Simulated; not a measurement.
# Excited configurations of Dy

Aim: excitation energies and quantum defects of the outer electron of Dy, by total-energy differences.

The numbers are computed with a radial shooting solver on a logarithmic mesh, Libxc functionals (scalar-relativistic Kohn-Sham, r2SCAN, spin-unpolarised, spherical densities, finite nucleus), except any that are marked as measured or tabulated.

1 further run of the same task is left out (it didn't finish).

## (1) The system

| Property | Result |
| --- | --- |
| element | dysprosium (Z = 66) |
| charge | 0 |
| electrons | 66 |
| configuration | [Xe] 4f10 6s2 |
| nuclear rms radius | 5.2218 fm |

The outer shells:

Dy
```
[Xe] core
4f [↑↓][↑↓][↑↓][↑ ][↑ ][↑ ][↑ ]
6s [↑↓]
```

## (2) Ground configuration: [Xe] 4f10 6s2

The run's settings:

```text
Z 66
configuration [Xe] 4f10 6s2
relativity scalar-relativistic
functional r2scan,r2scan
spin unpolarised
nucleus finite rms 5.2218 fm
c 137.035999084
```

## (3) The ion: [Xe] 4f10 6s1

Settings, as their differences from step 2:

```diff
@@ -1,3 +1,3 @@
 Z 66
-configuration [Xe] 4f10 6s2
+configuration [Xe] 4f10 6s1
 relativity scalar-relativistic
```

## (4) Outer electron in 5d: [Xe] 4f10 6s1 5d1

Settings, as their differences from step 3:

```diff
@@ -1,3 +1,3 @@
 Z 66
-configuration [Xe] 4f10 6s1
+configuration [Xe] 4f10 6s1 5d1
 relativity scalar-relativistic
```

## (5) Outer electron in 6p: [Xe] 4f10 6s1 6p1

Settings, as their differences from step 4:

```diff
@@ -1,3 +1,3 @@
 Z 66
-configuration [Xe] 4f10 6s1 5d1
+configuration [Xe] 4f10 6s1 6p1
 relativity scalar-relativistic
```

## (6) Outer electron in 6d: [Xe] 4f10 6s1 6d1

Settings, as their differences from step 5:

```diff
@@ -1,3 +1,3 @@
 Z 66
-configuration [Xe] 4f10 6s1 6p1
+configuration [Xe] 4f10 6s1 6d1
 relativity scalar-relativistic
```

## (7) Outer electron in 6f: [Xe] 4f10 6s1 6f1

Settings, as their differences from step 6:

```diff
@@ -1,3 +1,3 @@
 Z 66
-configuration [Xe] 4f10 6s1 6d1
+configuration [Xe] 4f10 6s1 6f1
 relativity scalar-relativistic
```

## (8) Outer electron in 7s: [Xe] 4f10 6s1 7s1

Settings, as their differences from step 7:

```diff
@@ -1,3 +1,3 @@
 Z 66
-configuration [Xe] 4f10 6s1 6f1
+configuration [Xe] 4f10 6s1 7s1
 relativity scalar-relativistic
```

## (9) Outer electron in 7p: [Xe] 4f10 6s1 7p1

Settings, as their differences from step 8:

```diff
@@ -1,3 +1,3 @@
 Z 66
-configuration [Xe] 4f10 6s1 7s1
+configuration [Xe] 4f10 6s1 7p1
 relativity scalar-relativistic
```

## (10) Outer electron in 7d: [Xe] 4f10 6s1 7d1

Settings, as their differences from step 9:

```diff
@@ -1,3 +1,3 @@
 Z 66
-configuration [Xe] 4f10 6s1 7p1
+configuration [Xe] 4f10 6s1 7d1
 relativity scalar-relativistic
```

## (11) Outer electron in 7f: [Xe] 4f10 6s1 7f1

Settings, as their differences from step 10:

```diff
@@ -1,3 +1,3 @@
 Z 66
-configuration [Xe] 4f10 6s1 7d1
+configuration [Xe] 4f10 6s1 7f1
 relativity scalar-relativistic
```

Q: Predict the outcome of this session. Wanted: for each run, outer orbital; excitation; binding; n*; quantum defect; <r>.

**Answer**, as computed:

| outer orbital | excitation (eV) | binding (eV) | n* | quantum defect | <r> (bohr) |
| --- | --- | --- | --- | --- | --- |
| 5d | 2.824 | 3.413 | 1.997 | 3.003 | 3.972 |
| 6p | 2.733 | 3.503 | 1.971 | 4.029 | 5.576 |
| 6d | 4.893 | 1.343 | 3.182 | 2.818 | 12.15 |
| 6f | 5.664 | 0.572 | 4.875 | 1.125 | 31.10 |
| 7s | 4.168 | 2.068 | 2.565 | 4.435 | 10.19 |
| 7p | 4.742 | 1.495 | 3.017 | 3.983 | 13.30 |
| 7d | 5.429 | 0.808 | 4.104 | 2.896 | 22.96 |
| 7f | 5.830 | 0.407 | 5.783 | 1.217 | 47.10 |

What this shows: Binding is E(ion) − E, and n* = 1/√(2·binding) in atomic units. The Δ-SCF energy to the ion that was run is 6.237 eV (NIST's first ionisation energy, to the ion's ground state: 5.939 eV, measured). Mean quantum defects: d 2.91, p 4.01, f 1.17, s 4.44. They fall with l, since high-l orbitals stay out of the core. Self-interaction in the functional shifts them, so they are the method's values and not measured ones. Spin polarisation and multiplet splitting are left out, so open shells lie too high by an amount that depends on their filling. Spin-orbit splitting is averaged out at the scalar-relativistic level.

**Sources of the measured values.**

From NIST: ionisation energy of Dy 5.93906 eV.

Timing: 10 timed runs behind this took 0.17 to 0.39 s of wall time each (median 0.21 s), on one thread (processor not recorded).
